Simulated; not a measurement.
# C₃H₁₁BSi: a spread of methods and bases

How do the results and run time of C₃H₁₁BSi respond when the settings are drawn wide?

The runs use an electronic-structure code, Gaussian basis; the settings change from run to run.

## Step 1: The geometry

The structure was relaxed beforehand with PBE0-D4 in a triple-zeta def2 set.

SMILES `B[Si](C)(C)C`, 16 atoms, charge 0, spin multiplicity 1.

Atoms are counted from 1 here; the program's logs count them from 0.

Bond lengths: B1–Si2 2.015 Å, B1–H6 1.199 Å, B1–H7 1.199 Å, Si2–C3 1.889 Å, Si2–C4 1.880 Å, Si2–C5 1.880 Å, C3–H8 1.094 Å, C3–H9 1.093 Å, C3–H10 1.093 Å, C4–H11 1.093 Å, C4–H12 1.094 Å, C4–H13 1.093 Å, C5–H14 1.093 Å, C5–H15 1.094 Å, C5–H16 1.093 Å. Angles: Si2–B1–H6 121.9°, Si2–B1–H7 122.0°, H6–B1–H7 116.0°, B1–Si2–C3 105.1°, B1–Si2–C4 112.3°, B1–Si2–C5 112.2°, C3–Si2–C4 108.9°, C3–Si2–C5 108.9°, C4–Si2–C5 109.3°, Si2–C3–H8 109.6°, Si2–C3–H9 111.7°, Si2–C3–H10 111.7°, H8–C3–H9 107.8°, H8–C3–H10 107.8°, H9–C3–H10 108.1°, Si2–C4–H11 111.4°, Si2–C4–H12 110.9°, Si2–C4–H13 111.0° and more.

## Step 2: CCSD/def2-mTZVPP

This run has correlated electrons set to all.

in.yaml

```yaml
crystal:
  periodic: [false, false, false]
  atoms:
    - {symbol: B, position_ang: [0.130896, 1.829120, -1.047907]}
    - {symbol: Si, position_ang: [-0.032110, 0.069488, -0.080666]}
    - {symbol: C, position_ang: [1.223640, 0.164391, 1.327300]}
    - {symbol: C, position_ang: [0.397092, -1.392611, -1.181742]}
    - {symbol: C, position_ang: [-1.746104, -0.185451, 0.648674]}
    - {symbol: H, position_ang: [-0.500786, 2.794008, -0.719078]}
    - {symbol: H, position_ang: [0.913782, 1.993164, -1.941439]}
    - {symbol: H, position_ang: [1.196603, -0.763089, 1.907496]}
    - {symbol: H, position_ang: [1.004938, 0.990862, 2.007756]}
    - {symbol: H, position_ang: [2.241570, 0.294353, 0.952025]}
    - {symbol: H, position_ang: [-0.305118, -1.484714, -2.014479]}
    - {symbol: H, position_ang: [0.366622, -2.328738, -0.616747]}
    - {symbol: H, position_ang: [1.399772, -1.284611, -1.603006]}
    - {symbol: H, position_ang: [-2.507876, -0.244433, -0.133149]}
    - {symbol: H, position_ang: [-1.790293, -1.113536, 1.225891]}
    - {symbol: H, position_ang: [-2.015329, 0.639201, 1.313469]}
basis:
  gaussian: {orbitals: def2-mTZVPP}
hamiltonian: {xc: {name: HF}}
correlation: {method: ccsd, electrons: all}
```

The run is started by

```console
dft run in.yaml --threads 4 --pin off --events-out ev --progress --plain --max-ram 10444MiB
```

The program printed:

```text
Functional definition: HF
  name "HF"
  cite "Fock, Z. Phys. 61, 126 (1930) doi:10.1007/BF01340294"
  parent pbe
  exchange = exact_x
  correlation = 0
1486 factors; integrals over basis functions are off by at most 1.2e-3 eV
mean field evaluation 1: about -11797.2024 eV, gradient 3.5e1 eV
mean field evaluation 2: about -11797.2225 eV, gradient 3.5e1 eV
mean field evaluation 4: about -11800.7157 eV, gradient 3.3e0 eV
mean field evaluation 8: about -11800.7616 eV, gradient 9.9e-2 eV
mean field evaluation 16: about -11800.7380 eV, gradient 3.6e-1 eV
mean field -11800.76163909 eV, -433.6699913930 hartree, gradient 1.0e-6 eV, S^2 0.000000; 0 other end points of the search recorded, 0 dependent functions left out
reference -11800.76163909 eV, -433.6699913930 hartree; 24, 24 occupied and 134, 134 virtual orbitals, 1486 factors
second order -20.48624272 eV of doubles, -0.00000000 eV of singles
cycle   1  -21.93416368 eV  change    -1.4e0 eV  update   9.1e-2
cycle   2  -22.50813980 eV  change   -5.7e-1 eV  update   2.7e-2
cycle   3  -22.57300646 eV  change   -6.5e-2 eV  update   9.9e-3
cycle   4  -22.56991839 eV  change    3.1e-3 eV  update   3.1e-3
cycle   5  -22.56953041 eV  change    3.9e-4 eV  update   1.5e-3
cycle   6  -22.56959804 eV  change   -6.8e-5 eV  update   5.9e-4
cycle   7  -22.56954926 eV  change    4.9e-5 eV  update   2.1e-4
cycle   8  -22.56956318 eV  change   -1.4e-5 eV  update   7.8e-5
cycle   9  -22.56955042 eV  change    1.3e-5 eV  update   2.1e-5
Total energy: -11823.33118951 eV, -434.4994070729 hartree
```

Run time: 27 s. Hardware: 4 threads of Arm Neoverse V1, shared host; peak memory 2 GiB.

T1 0.008.

## Step 3: B3LYP5/6-31++G**

Set apart from the defaults: charge -1, multiplicity 2, coordinates scaled by 1.05, high accuracy, the search for lower states set to light.

in.yaml

```yaml
crystal:
  periodic: [false, false, false]
  atoms:
    - {symbol: B, position_ang: [0.137441, 1.920576, -1.100302]}
    - {symbol: Si, position_ang: [-0.033715, 0.072962, -0.084699]}
    - {symbol: C, position_ang: [1.284822, 0.172610, 1.393665]}
    - {symbol: C, position_ang: [0.416947, -1.462241, -1.240829]}
    - {symbol: C, position_ang: [-1.833410, -0.194724, 0.681108]}
    - {symbol: H, position_ang: [-0.525825, 2.933708, -0.755032]}
    - {symbol: H, position_ang: [0.959471, 2.092822, -2.038511]}
    - {symbol: H, position_ang: [1.256433, -0.801244, 2.002871]}
    - {symbol: H, position_ang: [1.055185, 1.040405, 2.108144]}
    - {symbol: H, position_ang: [2.353648, 0.309070, 0.999627]}
    - {symbol: H, position_ang: [-0.320374, -1.558949, -2.115203]}
    - {symbol: H, position_ang: [0.384953, -2.445175, -0.647584]}
    - {symbol: H, position_ang: [1.469760, -1.348842, -1.683156]}
    - {symbol: H, position_ang: [-2.633270, -0.256655, -0.139806]}
    - {symbol: H, position_ang: [-1.879807, -1.169213, 1.287185]}
    - {symbol: H, position_ang: [-2.116095, 0.671161, 1.379142]}
basis:
  gaussian: {orbitals: "6-31++G**"}
total_charge: -1
magnetization: {spin_polarized: true, initial_magnetization: 1}
hamiltonian: {xc: {name: B3LYP5}}
accuracy: high
scf: {lower_state_search: light}
```

The command is unchanged.

The program printed:

```text
Functional definition: B3LYP5
  name "B3LYP5"
  cite "Stephens, Devlin, Chabalowski & Frisch, J. Phys. Chem. 98, 11623 (1994) doi:10.1021/j100096a001"
  cite "Becke, Phys. Rev. A 38, 3098 (1988) doi:10.1103/PhysRevA.38.3098"
  cite "Lee, Yang & Parr, Phys. Rev. B 37, 785 (1988) doi:10.1103/PhysRevB.37.785"
  cite "Vosko, Wilk & Nusair, Can. J. Phys. 58, 1200 (1980) doi:10.1139/p80-159"
  parameter a0 = 0.2
  parameter ax = 0.72
  parameter ac = 0.81
  exchange = (1 - a0 - ax)*slater_x + ax*b88_x + a0*exact_x
  correlation = (1 - ac)*vwn5_c + ac*lyp_c
3692 factors; integrals over basis functions are off by at most 8.8e-9 eV
mean field evaluation 1: about -11827.1090 eV, gradient 4.9e1 eV
mean field evaluation 2: about -11812.7905 eV, gradient 6.4e1 eV
mean field evaluation 4: about -11840.0738 eV, gradient 3.2e0 eV
mean field evaluation 8: about -11840.2699 eV, gradient 1.3e-1 eV
mean field evaluation 16: about -11840.2700 eV, gradient 1.4e-4 eV
mean field evaluation 32: about -11838.2202 eV, gradient 1.0e1 eV
mean field -11840.27004954 eV, -435.1218986973 hartree, gradient 5.2e-8 eV, S^2 0.752580; 7 other end points of the search recorded, 0 dependent functions left out
reference -11840.27009335 eV, -435.1219003072 hartree; 25, 24 occupied and 140, 141 virtual orbitals, 3692 factors
Total energy: -11840.27009335 eV, -435.1219003072 hartree
```

Wall time 23 s (4 threads of Arm Neoverse V1, shared host); peak memory 1.2 GiB.

⟨S²⟩ 0.753.

## Step 4: PBE/def2-TZVPD

Set apart from the defaults: density fitting with cc-pVTZ-jkfit, D3(BJ) with three-body dispersion.

in.yaml

```yaml
crystal:
  periodic: [false, false, false]
  atoms:
    - {symbol: B, position_ang: [0.130896, 1.829120, -1.047907]}
    - {symbol: Si, position_ang: [-0.032110, 0.069488, -0.080666]}
    - {symbol: C, position_ang: [1.223640, 0.164391, 1.327300]}
    - {symbol: C, position_ang: [0.397092, -1.392611, -1.181742]}
    - {symbol: C, position_ang: [-1.746104, -0.185451, 0.648674]}
    - {symbol: H, position_ang: [-0.500786, 2.794008, -0.719078]}
    - {symbol: H, position_ang: [0.913782, 1.993164, -1.941439]}
    - {symbol: H, position_ang: [1.196603, -0.763089, 1.907496]}
    - {symbol: H, position_ang: [1.004938, 0.990862, 2.007756]}
    - {symbol: H, position_ang: [2.241570, 0.294353, 0.952025]}
    - {symbol: H, position_ang: [-0.305118, -1.484714, -2.014479]}
    - {symbol: H, position_ang: [0.366622, -2.328738, -0.616747]}
    - {symbol: H, position_ang: [1.399772, -1.284611, -1.603006]}
    - {symbol: H, position_ang: [-2.507876, -0.244433, -0.133149]}
    - {symbol: H, position_ang: [-1.790293, -1.113536, 1.225891]}
    - {symbol: H, position_ang: [-2.015329, 0.639201, 1.313469]}
basis:
  gaussian: {orbitals: def2-TZVPD, fitting: {mean_field: cc-pVTZ-jkfit}}
hamiltonian: {xc: {name: PBE}, dispersion: d3bjatm}
```

Same command.

The program printed:

```text
Functional definition: PBE
  name "PBE"
  cite "Perdew, Burke & Ernzerhof, Phys. Rev. Lett. 77, 3865 (1996) doi:10.1103/PhysRevLett.77.3865"
  parent pbe
  parameter kappa = 0.804
  parameter beta = 0.06672455060314922
  exchange = pbe_x(kappa = kappa, mu = beta*pi^2/3)
  correlation = pbe_c(beta = beta)
767 factors; integrals over basis functions are off by at most 3.1e-1 eV
mean field evaluation 1: about -11812.7699 eV, gradient 1.0e2 eV
mean field evaluation 2: about -11774.0901 eV, gradient 1.4e2 eV
mean field evaluation 4: about -11835.3485 eV, gradient 1.1e1 eV
mean field evaluation 8: about -11835.6510 eV, gradient 1.5e-1 eV
mean field evaluation 16: about -11835.6492 eV, gradient 1.4e-4 eV
mean field -11835.64924549 eV, -434.9520872806 hartree, gradient 5.3e-5 eV, S^2 0.000000; 0 other end points of the search recorded, 0 dependent functions left out
reference -11835.64931071 eV, -434.9520896774 hartree; 24, 24 occupied and 266, 266 virtual orbitals, 767 factors
Total energy: -11835.99559922 eV, -434.9648155454 hartree
```

Run time: 3.2 s. Hardware: 4 threads of Arm Neoverse V1, shared host; peak memory 0.51 GiB.

## Step 5: PBE0/cc-pVTZ

This run has atoms shaken by 0.15 Å, D3(BJ) dispersion.

in.yaml

```yaml
crystal:
  periodic: [false, false, false]
  atoms:
    - {symbol: B, position_ang: [0.113809, 1.667114, -0.955992]}
    - {symbol: Si, position_ang: [-0.100662, -0.157016, -0.053084]}
    - {symbol: C, position_ang: [1.406483, 0.027068, 1.274226]}
    - {symbol: C, position_ang: [0.371062, -1.372648, -1.349247]}
    - {symbol: C, position_ang: [-1.549001, -0.412093, 0.727042]}
    - {symbol: H, position_ang: [-0.599007, 2.800810, -0.930171]}
    - {symbol: H, position_ang: [0.727283, 2.017264, -2.156918]}
    - {symbol: H, position_ang: [1.213108, -0.718676, 1.743783]}
    - {symbol: H, position_ang: [1.104503, 0.837309, 2.198190]}
    - {symbol: H, position_ang: [2.108123, 0.357850, 1.211142]}
    - {symbol: H, position_ang: [-0.318197, -1.600417, -2.180527]}
    - {symbol: H, position_ang: [0.655260, -2.353751, -0.486334]}
    - {symbol: H, position_ang: [1.285488, -1.173491, -1.337916]}
    - {symbol: H, position_ang: [-2.471083, -0.421907, -0.221722]}
    - {symbol: H, position_ang: [-1.796560, -1.038904, 1.108839]}
    - {symbol: H, position_ang: [-1.970390, 0.761475, 1.416918]}
basis:
  gaussian: {orbitals: cc-pVTZ}
hamiltonian: {xc: {name: PBE0}, dispersion: d3bj}
```

The command is unchanged.

The program printed:

```text
Functional definition: PBE0
  name "PBE0"
  cite "Adamo & Barone, J. Chem. Phys. 110, 6158 (1999) doi:10.1063/1.478522"
  cite "Perdew, Burke & Ernzerhof, Phys. Rev. Lett. 77, 3865 (1996) doi:10.1103/PhysRevLett.77.3865"
  parent pbe
  parameter a = 0.25
  parameter kappa = 0.804
  parameter beta = 0.06672455060314922
  exchange = (1 - a)*pbe_x(kappa = kappa, mu = beta*pi^2/3) + a*exact_x
  correlation = pbe_c(beta = beta)
1675 factors; their error is unknown
mean field evaluation 1: about -11804.9624 eV, gradient 9.3e1 eV
mean field evaluation 2: about -11792.7408 eV, gradient 1.0e2 eV
mean field evaluation 4: about -11824.1083 eV, gradient 6.0e0 eV
mean field evaluation 8: about -11824.2204 eV, gradient 4.3e-1 eV
mean field evaluation 16: about -11824.2207 eV, gradient 3.2e-5 eV
mean field -11824.22067058 eV, -434.5320948991 hartree, gradient 3.2e-5 eV, S^2 0.000000; 0 other end points of the search recorded, 0 dependent functions left out
reference -11824.22070889 eV, -434.5320963071 hartree; 24, 24 occupied and 284, 284 virtual orbitals, 1675 factors
Total energy: -11824.55888437 eV, -434.5445240267 hartree
```

It took 3.7 s on 4 threads of Arm Neoverse V1, shared host; peak memory 0.68 GiB.

## Step 6: BHLYP/pcseg-2

Set apart from the defaults: charge +1, multiplicity 2, D3(BJ) dispersion, relativity set to none.

in.yaml

```yaml
crystal:
  periodic: [false, false, false]
  atoms:
    - {symbol: B, position_ang: [0.130896, 1.829120, -1.047907]}
    - {symbol: Si, position_ang: [-0.032110, 0.069488, -0.080666]}
    - {symbol: C, position_ang: [1.223640, 0.164391, 1.327300]}
    - {symbol: C, position_ang: [0.397092, -1.392611, -1.181742]}
    - {symbol: C, position_ang: [-1.746104, -0.185451, 0.648674]}
    - {symbol: H, position_ang: [-0.500786, 2.794008, -0.719078]}
    - {symbol: H, position_ang: [0.913782, 1.993164, -1.941439]}
    - {symbol: H, position_ang: [1.196603, -0.763089, 1.907496]}
    - {symbol: H, position_ang: [1.004938, 0.990862, 2.007756]}
    - {symbol: H, position_ang: [2.241570, 0.294353, 0.952025]}
    - {symbol: H, position_ang: [-0.305118, -1.484714, -2.014479]}
    - {symbol: H, position_ang: [0.366622, -2.328738, -0.616747]}
    - {symbol: H, position_ang: [1.399772, -1.284611, -1.603006]}
    - {symbol: H, position_ang: [-2.507876, -0.244433, -0.133149]}
    - {symbol: H, position_ang: [-1.790293, -1.113536, 1.225891]}
    - {symbol: H, position_ang: [-2.015329, 0.639201, 1.313469]}
basis:
  gaussian: {orbitals: pcseg-2}
total_charge: 1
magnetization: {spin_polarized: true, initial_magnetization: 1}
hamiltonian: {xc: {name: BHLYP}, dispersion: d3bj, pseudopotentials: {relativity: none}}
output: {forces: true}
```

The command is unchanged.

The program printed:

```text
Functional definition: BHLYP
  name "BHLYP"
  cite "Becke, J. Chem. Phys. 98, 1372 (1993) doi:10.1063/1.464304"
  cite "Becke, Phys. Rev. A 38, 3098 (1988) doi:10.1103/PhysRevA.38.3098"
  cite "Lee, Yang & Parr, Phys. Rev. B 37, 785 (1988) doi:10.1103/PhysRevB.37.785"
  parameter a = 0.5
  exchange = (1 - a)*b88_x + a*exact_x
  correlation = lyp_c
1649 factors; their error is unknown
mean field evaluation 1: about -11819.3635 eV, gradient 5.7e1 eV
mean field evaluation 2: about -11819.2331 eV, gradient 5.2e1 eV
mean field evaluation 4: about -11833.9365 eV, gradient 1.8e0 eV
mean field evaluation 8: about -11833.9605 eV, gradient 6.7e-2 eV
mean field evaluation 16: about -11834.0344 eV, gradient 5.8e-3 eV
mean field evaluation 32: about -11833.9508 eV, gradient 3.3e0 eV
mean field -11834.03444828 eV, -434.8927445778 hartree, gradient 3.2e-5 eV, S^2 0.756314; 4 other end points of the search recorded, 0 dependent functions left out
the calculation of the forces begins
reference -11834.03467450 eV, -434.8927528912 hartree; 24, 23 occupied and 284, 285 virtual orbitals, 1649 factors
Total energy: -11834.51564123 eV, -434.9104280925 hartree
Atom 0 at     0.130896     1.829120    -1.047907 Å, force     0.619095     3.596268    -1.636029 eV/Å
Atom 1 at    -0.032110     0.069488    -0.080666 Å, force    -0.664149    -4.761106     2.353480 eV/Å
Atom 2 at     1.223640     0.164391     1.327300 Å, force     0.834173     1.614126    -0.087363 eV/Å
Atom 3 at     0.397092    -1.392611    -1.181742 Å, force     0.182952     0.811711    -1.024189 eV/Å
Atom 4 at    -1.746104    -0.185451     0.648674 Å, force    -0.408037     1.144879    -0.523291 eV/Å
Atom 5 at    -0.500786     2.794008    -0.719078 Å, force    -0.260757    -0.973552     0.576970 eV/Å
Atom 6 at     0.913782     1.993164    -1.941439 Å, force    -0.059183    -1.089232     0.403642 eV/Å
Atom 7 at     1.196603    -0.763089     1.907496 Å, force    -0.465659    -0.045380    -0.516007 eV/Å
Atom 8 at     1.004938     0.990862     2.007756 Å, force     0.105414    -0.292099    -0.181052 eV/Å
Atom 9 at     2.241570     0.294353     0.952025 Å, force    -0.309518    -0.058596     0.173276 eV/Å
Atom 10 at    -0.305118    -1.484714    -2.014479 Å, force     0.232442    -0.064093     0.250596 eV/Å
Atom 11 at     0.366622    -2.328738    -0.616747 Å, force    -0.124097     0.430178     0.213639 eV/Å
Atom 12 at     1.399772    -1.284611    -1.603006 Å, force    -0.302214    -0.110727     0.112837 eV/Å
Atom 13 at    -2.507876    -0.244433    -0.133149 Å, force     0.179445    -0.033806     0.296209 eV/Å
Atom 14 at    -1.790293    -1.113536     1.225891 Å, force     0.413946     0.127341    -0.244918 eV/Å
Atom 15 at    -2.015329     0.639201     1.313469 Å, force     0.026148    -0.295914    -0.167799 eV/Å
Dipole moment:     0.082384     0.482487    -0.220518 e Å
```

Run time: 17 s. Hardware: 4 threads of Arm Neoverse V1, shared host; peak memory 1.2 GiB.

Largest force 5.352 eV/Å, ⟨S²⟩ 0.756.

## Step 7: RPBE/pcseg-2

Options: charge +1, multiplicity 2, D4 dispersion, high accuracy.

in.yaml, as its differences from that of step 6:

```diff
@@ -23,3 +23,4 @@
 magnetization: {spin_polarized: true, initial_magnetization: 1}
-hamiltonian: {xc: {name: BHLYP}, dispersion: d3bj, pseudopotentials: {relativity: none}}
+hamiltonian: {xc: {name: RPBE}, dispersion: d4}
+accuracy: high
 output: {forces: true}
```

Same command.

The program printed:

```text
Functional definition: RPBE
  name "RPBE"
  cite "Hammer, Hansen & Nørskov, Phys. Rev. B 59, 7413 (1999) doi:10.1103/PhysRevB.59.7413"
  cite "Perdew, Burke & Ernzerhof, Phys. Rev. Lett. 77, 3865 (1996) doi:10.1103/PhysRevLett.77.3865"
  parameter kappa = 0.804
  parameter beta = 0.06672455060314922
  exchange = rpbe_x(kappa = kappa, mu = beta*pi^2/3)
  correlation = pbe_c(beta = beta)
5772 factors; integrals over basis functions are off by at most 2.2e-8 eV
mean field evaluation 1: about -11806.3933 eV, gradient 8.1e1 eV
mean field evaluation 2: about -11719.5481 eV, gradient 1.3e2 eV
mean field evaluation 4: about -11833.5995 eV, gradient 1.8e1 eV
mean field evaluation 8: about -11836.5656 eV, gradient 2.1e0 eV
mean field evaluation 16: about -11836.5745 eV, gradient 1.5e-2 eV
mean field evaluation 32: about -11836.5745 eV, gradient 1.0e-7 eV
mean field evaluation 64: about -11835.8040 eV, gradient 2.4e0 eV
mean field -11836.57454219 eV, -434.9860913072 hartree, gradient 4.4e-8 eV, S^2 0.752064; 8 other end points of the search recorded, 0 dependent functions left out
the calculation of the forces begins
reference -11836.57454856 eV, -434.9860915411 hartree; 24, 23 occupied and 284, 285 virtual orbitals, 5772 factors
Total energy: -11837.55793520 eV, -435.0222303335 hartree
Atom 0 at     0.130896     1.829120    -1.047907 Å, force     0.452305     2.493502    -1.106814 eV/Å
Atom 1 at    -0.032110     0.069488    -0.080666 Å, force    -0.567461    -3.657502     1.737176 eV/Å
Atom 2 at     1.223640     0.164391     1.327300 Å, force     0.679058     1.473118    -0.175525 eV/Å
Atom 3 at     0.397092    -1.392611    -1.181742 Å, force     0.178255     0.879611    -0.918411 eV/Å
Atom 4 at    -1.746104    -0.185451     0.648674 Å, force    -0.284561     1.138924    -0.527462 eV/Å
Atom 5 at    -0.500786     2.794008    -0.719078 Å, force    -0.458856    -0.481911     0.626630 eV/Å
Atom 6 at     0.913782     1.993164    -1.941439 Å, force     0.244913    -0.881828     0.019281 eV/Å
Atom 7 at     1.196603    -0.763089     1.907496 Å, force    -0.453753    -0.529904    -0.182602 eV/Å
Atom 8 at     1.004938     0.990862     2.007756 Å, force    -0.004788     0.136580     0.155702 eV/Å
Atom 9 at     2.241570     0.294353     0.952025 Å, force     0.205035     0.018098    -0.023268 eV/Å
Atom 10 at    -0.305118    -1.484714    -2.014479 Å, force    -0.118918    -0.107624    -0.165170 eV/Å
Atom 11 at     0.366622    -2.328738    -0.616747 Å, force    -0.142889    -0.098927     0.521223 eV/Å
Atom 12 at     1.399772    -1.284611    -1.603006 Å, force     0.199655    -0.050834    -0.101783 eV/Å
Atom 13 at    -2.507876    -0.244433    -0.133149 Å, force    -0.199391    -0.061720    -0.096072 eV/Å
Atom 14 at    -1.790293    -1.113536     1.225891 Å, force     0.379764    -0.392545     0.076292 eV/Å
Atom 15 at    -2.015329     0.639201     1.313469 Å, force    -0.108368     0.122963     0.160801 eV/Å
Dipole moment:     0.068223     0.343145    -0.145044 e Å
```

Wall time 51 s (4 threads of Arm Neoverse V1, shared host); peak memory 3.2 GiB.

Largest force 4.089 eV/Å, ⟨S²⟩ 0.752.

## Step 8: SPW92/cc-pVDZ

Set apart from the defaults: multiplicity 3.

in.yaml, as its differences from that of step 7:

```diff
@@ -20,7 +20,4 @@
 basis:
-  gaussian: {orbitals: pcseg-2}
-total_charge: 1
-magnetization: {spin_polarized: true, initial_magnetization: 1}
-hamiltonian: {xc: {name: RPBE}, dispersion: d4}
-accuracy: high
-output: {forces: true}
+  gaussian: {orbitals: cc-pVDZ}
+magnetization: {spin_polarized: true, initial_magnetization: 2}
+hamiltonian: {xc: {name: SPW92}}
```

Same command.

The program printed:

```text
Functional definition: SPW92
  name "SPW92"
  cite "Dirac, Proc. Camb. Phil. Soc. 26, 376 (1930) doi:10.1017/S0305004100016108"
  cite "Slater, Phys. Rev. 81, 385 (1951) doi:10.1103/PhysRev.81.385"
  cite "Perdew & Wang, Phys. Rev. B 45, 13244 (1992) doi:10.1103/PhysRevB.45.13244"
  exchange = slater_x
  correlation = pw_c
1570 factors; their error is unknown
mean field evaluation 1: about -11750.1816 eV, gradient 6.2e1 eV
mean field evaluation 2: about -11724.4710 eV, gradient 8.4e1 eV
mean field evaluation 4: about -11768.9558 eV, gradient 5.1e0 eV
mean field evaluation 8: about -11769.1053 eV, gradient 1.3e-1 eV
mean field evaluation 16: about -11769.1054 eV, gradient 4.7e-5 eV
mean field -11769.10537371 eV, -432.5066450978 hartree, gradient 4.7e-5 eV, S^2 2.003021; 3 other end points of the search recorded, 0 dependent functions left out
reference -11769.10541252 eV, -432.5066465240 hartree; 25, 23 occupied and 104, 106 virtual orbitals, 1570 factors
Total energy: -11769.10541252 eV, -432.5066465240 hartree
```

It took 1.7 s on 4 threads of Arm Neoverse V1, shared host.

⟨S²⟩ 2.003.

(Continued in part 2 of 2.)
